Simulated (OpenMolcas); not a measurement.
**Ti²⁺ among point charges: CASSCF levels and susceptibility**

Aim: the splitting of the states of Ti²⁺ in the field of 8 point charges, its lowest levels with spin-orbit coupling and its magnetic susceptibility.

Program: OpenMolcas 26.06. Level of theory: state-averaged CASSCF, spin-orbit coupling by RASSI with atomic mean-field integrals. These are calculated values, not measurements, unless marked.

1 further run of the same task is left out (it didn't finish).

## (1) Starting point

| Item | Value |
| --- | --- |
| Species | Ti²⁺ (titanium, Z = 22, 20 electrons) |
| Basis | ANO-RCC-VDZP [5s4p2d1f], 34 functions |
| Scalar Hamiltonian | DKH2, point nucleus |
| Inactive shells | 1s 2s 2p 3s 3p |
| Active space | 2 electrons in 5 orbitals (3d) |
| Some configurations of this space | 3d2 |
| Orbitals | optimised for each spin and parity, averaged over all roots |

Outer shells as boxes (Hund's rule):

3d2
```
3d [↑ ][↑ ][  ][  ][  ]
```

The ion sits among 8 point charges of -1.5 e arranged as a cube (Oh), 1.56 Å from the ion. The active orbitals were held to one l.

The work runs as a chain of OpenMolcas steps in one folder; each step below is one input file. Labels, J, g values, rates, χT and fits are worked out afterwards by a script from the matrices that RASSI stores. The input lists half of the charges; inversion (Group=XYZ) makes the rest.

## (2) GATEWAY and SEWARD: basis and integrals

a.inp reads:

```
&GATEWAY
Coord
1

Ti 0.0 0.0 0.0
Basis=ANO-RCC-VDZP
Group=XYZ
NoMove
AngMom=0.0 0.0 0.0
AMFI
XField
4 Angstrom 0
0.900666 0.900666 0.900666 -1.500000
0.900666 0.900666 -0.900666 -1.500000
0.900666 -0.900666 0.900666 -1.500000
0.900666 -0.900666 -0.900666 -1.500000
&SEWARD
```

Command:

```console
$ OMP_NUM_THREADS=1 MOLCAS_MEM=1689 MOLCAS_PROJECT=a pymolcas a.inp > a.log
```

The program printed:

```text
Basis set label: TI.ANO-RCC...5S4P2D1F.

      Electronic valence basis set:
      ------------------
      Associated Effective Charge  22.000000 au
      Associated Actual Charge     22.000000 au
      Nuclear Model: Point charge

      Shell  nPrim  nBasis  Cartesian Spherical Contaminant
         s      21       5        X
         p      15       4        X
         d      10       2                 X
         f       6       1                 X
                  Relativistic Douglas-Kroll-Hess integrals:
                    - DKH order of Hamiltonian: 2
                    - DKH order of Properties : 0
                  Atomic mean-field integrals
```

## (3) Reference wave functions, triplets of even parity, 10 roots

a.inp reads:

```
&RASSCF
FileOrb=start.orb
Symmetry=1
Spin=3
nActEl=2 0 0
Inactive=3 6
Ras2=5 0
CIRoot=10 10 1
SDav=10
CIMx=300
Iter=120 100
PrWF=0.3
OrbListing=Nothing
MaxOrb=0
SupSym
1
10 4 5 6 7 8 11 12 13 14 15
0
>>> COPY $Project.JobIph JOB001
```

start.orb holds the contracted functions of the basis, ordered by shell, or the orbitals of the step before.

The program printed (excerpt; [...] marks lines left out):

```text
[...]
      Number of active orbitals                  5
[...]
      Spin quantum number                      1.0
[...]
      Active orbitals                            5   0
[...]
      Number of CSFs                            10
      Number of root(s) required                10
[...]
      Convergence after  9 iterations
[...]
      Natural orbitals and occupation numbers for root  1
      sym 1:   0.000000  -0.000000   1.000000   0.000000   1.000000
      Natural orbitals and occupation numbers for root  2
      sym 1:   0.949244  -0.000000   0.949244   0.050756   0.050756
      Natural orbitals and occupation numbers for root  3
      sym 1:  -0.000000   0.816335   0.183665   0.183665   0.816335
::    RASSCF root number  1 Total energy:   -860.55738356
::    RASSCF root number  2 Total energy:   -860.41340279
::    RASSCF root number  3 Total energy:   -860.41340279
[...]
::    RASSCF root number  7 Total energy:   -860.38708356
::    RASSCF root number  8 Total energy:   -860.20160249
::    RASSCF root number  9 Total energy:   -860.20160249
::    RASSCF root number 10 Total energy:   -860.20160249
```

## (4) Reference wave functions, singlets of even parity, 15 roots

a.inp reads:

```
&RASSCF
FileOrb=start.orb
Symmetry=1
Spin=1
nActEl=2 0 0
Inactive=3 6
Ras2=5 0
CIRoot=15 15 1
SDav=15
CIMx=300
Iter=120 100
PrWF=0.3
OrbListing=Nothing
MaxOrb=0
SupSym
1
10 4 5 6 7 8 11 12 13 14 15
0
>>> COPY $Project.JobIph JOB002
```

The program printed (excerpt; [...] marks lines left out):

```text
[...]
      Number of active orbitals                  5
[...]
      Spin quantum number                      0.0
[...]
      Active orbitals                            5   0
[...]
      Number of CSFs                            15
      Number of root(s) required                15
[...]
      Convergence after  7 iterations
[...]
      Natural orbitals and occupation numbers for root  1
      sym 1:   0.000092   0.000620   0.999527   0.000235   0.999527
      Natural orbitals and occupation numbers for root  2
      sym 1:   0.000540   0.000011   0.999527   0.000396   0.999527
      Natural orbitals and occupation numbers for root  3
      sym 1:   0.004249   0.004249   0.993627   0.004249   0.993627
::    RASSCF root number  1 Total energy:   -860.52893786
::    RASSCF root number  2 Total energy:   -860.52893786
::    RASSCF root number  3 Total energy:   -860.49681508
[...]
::    RASSCF root number 12 Total energy:   -860.16486458
::    RASSCF root number 13 Total energy:   -860.16486458
::    RASSCF root number 14 Total energy:   -860.16486458
::    RASSCF root number 15 Total energy:   -860.10057218
```

## (5) State interaction with spin-orbit coupling

a.inp reads:

```
&RASSI
NrOfJobIphs=2 10 15
1 2 3 4 5 6 7 8 9 10
1 2 3 4 5 6 7 8 9 10 11 12 13 14 15
IphNames
JOB001
JOB002
EJob
SpinOrbit
DIPRint=1.0
SOCoupling=1000.0
Subsets=2
Property=9
'ANGMOM' 1 'ANGMOM' 2 'ANGMOM' 3 'MLTPL  1' 1 'MLTPL  1' 2 'MLTPL  1' 3
'AMFI' 1 'AMFI' 2 'AMFI' 3
SOProperty=3
'ANGMOM' 1 'ANGMOM' 2 'ANGMOM' 3
```

Command:

```console
$ OMP_NUM_THREADS=1 MOLCAS_MEM=1689 MOLCAS_PROJECT=a pymolcas a.inp > a.log
```

The program printed:

```text
SPIN-FREE ENERGIES:
  (Shifted by EMIN (a.u.) =       -860.5573835581)

 SF State       Relative EMIN(au)   Rel lowest level(eV)    D:o, cm**(-1)      L_eff

     1             0.0000000000        0.0000000000              0.0000         2.7
    11             0.0284456982        0.7740468806           6243.1091         2.8
    12             0.0284456982        0.7740468806           6243.1091         2.8
    13             0.0605684791        1.6481522779          13293.2446         3.0
     2             0.1439807703        3.9179163514          31600.1265         2.7
     3             0.1439807703        3.9179163514          31600.1265         2.7
     4             0.1439807703        3.9179163514          31600.1265         2.7
     5             0.1702999978        4.6340990184          37376.5292         1.6
     6             0.1702999978        4.6340990184          37376.5292         1.6
     7             0.1702999978        4.6340990184          37376.5292         1.6
    14             0.1835311433        4.9941368297          40280.4300         2.7
    15             0.1835311444        4.9941368578          40280.4303         2.7
    16             0.1835311457        4.9941368941          40280.4305         2.7
    17             0.1939480350        5.2775948916          42566.6735         3.8
    18             0.1939480373        5.2775949543          42566.6740         3.8
    19             0.1939480390        5.2775950020          42566.6744         3.8
     8             0.3557810659        9.6812960026          78084.9183         2.4
     9             0.3557810659        9.6812960026          78084.9183         2.4
    10             0.3557810659        9.6812960026          78084.9183         2.4
    20             0.3922998854       10.6750237057          86099.8727         3.2
    21             0.3922998867       10.6750237425          86099.8730         3.2
    22             0.3925189806       10.6809855890          86147.9586         3.2
    23             0.3925189813       10.6809856102          86147.9587         3.2
    24             0.3925189820       10.6809856294          86147.9589         3.2
    25             0.4568113748       12.4304707615         100258.5081         1.9
     Dipole printing threshold changed to   1.00000000E+00
Eigenvalues of complex Hamiltonian:
   -----------------------------------
  (Shifted by EMIN (a.u.) =       -860.5573835581)

 SO State       Relative EMIN(au)   Rel lowest level(eV)    D:o, cm**(-1)     J-value

     1            -0.0000009033        0.0000000000              0.0000         2.4
     2            -0.0000009033        0.0000000000              0.0000         2.3
     3            -0.0000009033        0.0000000000              0.0000         2.4
     4             0.0284443969        0.7740360510           6243.0218         2.2
     5             0.0284443969        0.7740360510           6243.0218         2.2
     6             0.0605671527        1.6481407656          13293.1518         2.4
     7             0.1437547150        3.9117896555          31550.7113         2.2
     8             0.1438657136        3.9148100813          31575.0727         2.3
     9             0.1438657136        3.9148100813          31575.0727         2.3
    10             0.1438657136        3.9148100813          31575.0727         2.3
    11             0.1440889980        3.9208859575          31624.0780         2.3
    12             0.1440889980        3.9208859575          31624.0780         2.7
    13             0.1440906131        3.9209299073          31624.4324         2.3
    14             0.1440906131        3.9209299073          31624.4324         2.6
    15             0.1440906131        3.9209299073          31624.4324         2.6
    16             0.1701168876        4.6291409152          37336.5394         1.4
    17             0.1702085656        4.6316356003          37356.6604         1.4
    18             0.1702085656        4.6316356002          37356.6604         1.6
    19             0.1702085656        4.6316356002          37356.6604         1.6
    20             0.1703890193        4.6365459951          37396.2654         1.9
    21             0.1703890193        4.6365459952          37396.2654         1.4
    22             0.1703890193        4.6365459951          37396.2654         1.9
    23             0.1703970290        4.6367639512          37398.0234         1.5
    24             0.1703970290        4.6367639512          37398.0234         2.0
    25             0.1835358124        4.9942884607          40281.6530         2.2
    26             0.1835358134        4.9942884887          40281.6532         2.2
    27             0.1835358148        4.9942885251          40281.6535         2.1
    28             0.1939503807        5.2776833012          42567.3866         3.5
    29             0.1939503830        5.2776833638          42567.3871         3.5
    30             0.1939503847        5.2776834116          42567.3874         1.6
    31             0.3555745973        9.6757022848          78039.8019         1.8
    32             0.3555745973        9.6757022848          78039.8019         2.0
    33             0.3555745973        9.6757022848          78039.8019         2.0
    34             0.3555746387        9.6757034122          78039.8110         1.9
    35             0.3555746387        9.6757034122          78039.8110         1.9
    36             0.3559863648        9.6869070496          78130.1744         2.6
    37             0.3559863648        9.6869070496          78130.1744         1.8
    38             0.3559863648        9.6869070496          78130.1744         2.6
    39             0.3561874628        9.6923792062          78174.3103         2.5
    40             0.3923023549       10.6751154852          86100.6130         2.5
    41             0.3923023563       10.6751155220          86100.6133         2.6
Weights of the five most important spin-orbit-free states for each spin-orbit state.

 SO State  Total energy (au)           Spin-free states, spin, and weights
 -------------------------------------------------------------------------------------------------------
    1        -0.000001       1 1.0  1.0000    4 1.0  0.0000    2 1.0  0.0000    3 1.0  0.0000   14 0.0  0.0000
    2        -0.000001       1 1.0  1.0000    3 1.0  0.0000    2 1.0  0.0000   15 0.0  0.0000    4 1.0  0.0000
    3        -0.000001       1 1.0  1.0000    4 1.0  0.0000    3 1.0  0.0000    2 1.0  0.0000   16 0.0  0.0000
    4         0.028444      12 0.0  1.0000    2 1.0  0.0000    7 1.0  0.0000    5 1.0  0.0000    3 1.0  0.0000
    5         0.028444      11 0.0  1.0000    4 1.0  0.0000    3 1.0  0.0000    6 1.0  0.0000    5 1.0  0.0000
    6         0.060567      13 0.0  1.0000    7 1.0  0.0000    5 1.0  0.0000    6 1.0  0.0000    9 1.0  0.0000
    7         0.143755       4 1.0  0.3333    2 1.0  0.3333    3 1.0  0.3333   15 0.0  0.0000   11 0.0  0.0000
    8         0.143866       4 1.0  0.4932    3 1.0  0.4874    2 1.0  0.0193    7 1.0  0.0000    5 1.0  0.0000
    9         0.143866       4 1.0  0.4946    2 1.0  0.4892    3 1.0  0.0162    7 1.0  0.0000    6 1.0  0.0000
   10         0.143866       3 1.0  0.4964    2 1.0  0.4914    4 1.0  0.0121    6 1.0  0.0000    5 1.0  0.0000
   11         0.144089       3 1.0  0.5025    4 1.0  0.4634    2 1.0  0.0339    6 1.0  0.0001    5 1.0  0.0000
   12         0.144089       2 1.0  0.6327    4 1.0  0.2031    3 1.0  0.1640    7 1.0  0.0001    5 1.0  0.0001
```

These steps took 4.2 s in all on 1 thread of Arm Neoverse V2, shared host.

States without spin-orbit coupling:

| state | degeneracy | E (cm-1) | free-ion L (%) |
| --- | --- | --- | --- |
| 3A2 | 1 | 0 | F (100) |
| 1E | 2 | 6243 | D (62) |
| 1A1 | 1 | 13293 | G (68) |
| 3T2 | 3 | 31600 | F (100) |
| 3T1 | 3 | 37377 | P (71) |
| 1T2 | 3 | 40280 | D (63) |
| 1T1 | 3 | 42567 | G (100) |
| 3T1 | 3 | 78085 | F (71) |
| 1E | 2 | 86100 | G (62) |
| 1T2 | 3 | 86148 | G (63) |
| 1A1 | 1 | 100259 | S (68) |

With spin-orbit coupling:

| E (cm-1) | Degeneracy | Label | 2S+1 |
| --- | --- | --- | --- |
| 0.0 | 3 | T2 | 3 |
| 6243 | 2 | E | 1 |
| 13293 | 1 | A1 | 1 |
| 31551 | 1 | A2 | 3 |
| 31575 | 3 | T2 | 3 |
| 31624 | 2 | E | 3 |
| 31624 | 3 | T1 | 3 |
| 37337 | 1 | A1 | 3 |
| 37357 | 3 | T1 | 3 |
| 37396 | 3 | T2 | 3 |
| 37398 | 2 | E | 3 |
| 40282 | 3 | T2 | 1 |
| 42567 | 3 | T1 | 1 |
| 78040 | 5 |  | 3 |
| 78130 | 3 | T1 | 3 |
| 78174 | 1 | A1 | 3 |
| 86101 | 2 | E | 1 |
| 86149 | 3 | T2 | 1 |
| 100260 | 1 | A1 | 1 |

Powder χT (cm³ K/mol): 1.00 at 2 K, 1.00 at 5 K, 1.00 at 10 K, 1.00 at 20 K, 1.00 at 50 K, 1.00 at 100 K, 1.01 at 150 K, 1.01 at 200 K, 1.01 at 250 K, 1.01 at 300 K.

## (6) Outcome

| quantity | value |
| --- | --- |
| method | CASSCF |
| spin-free ground state | 3A2, 1-fold in its orbital part |
| first state of the same spin within the active space | 3T2 at 31600 cm⁻¹ |
| lowest level | 3-fold T2 |
| next level | 6243.0 cm⁻¹ |
| χT at 300 K | 1.01 cm³ K/mol |
| effective moment at 300 K | 2.85 μB |

**Reading.** The spin-free ground state (3A2) comes to 100 % from free-ion F terms and keeps the highest spin of the shell. χT at 300 K is 1.01, against 1.00 cm³ K/mol for the spin alone; near agreement at one temperature doesn't show that the orbital moment is quenched. The field of point charges can differ much from that of real complexes. This is an electrostatic model: the charges have no orbitals.
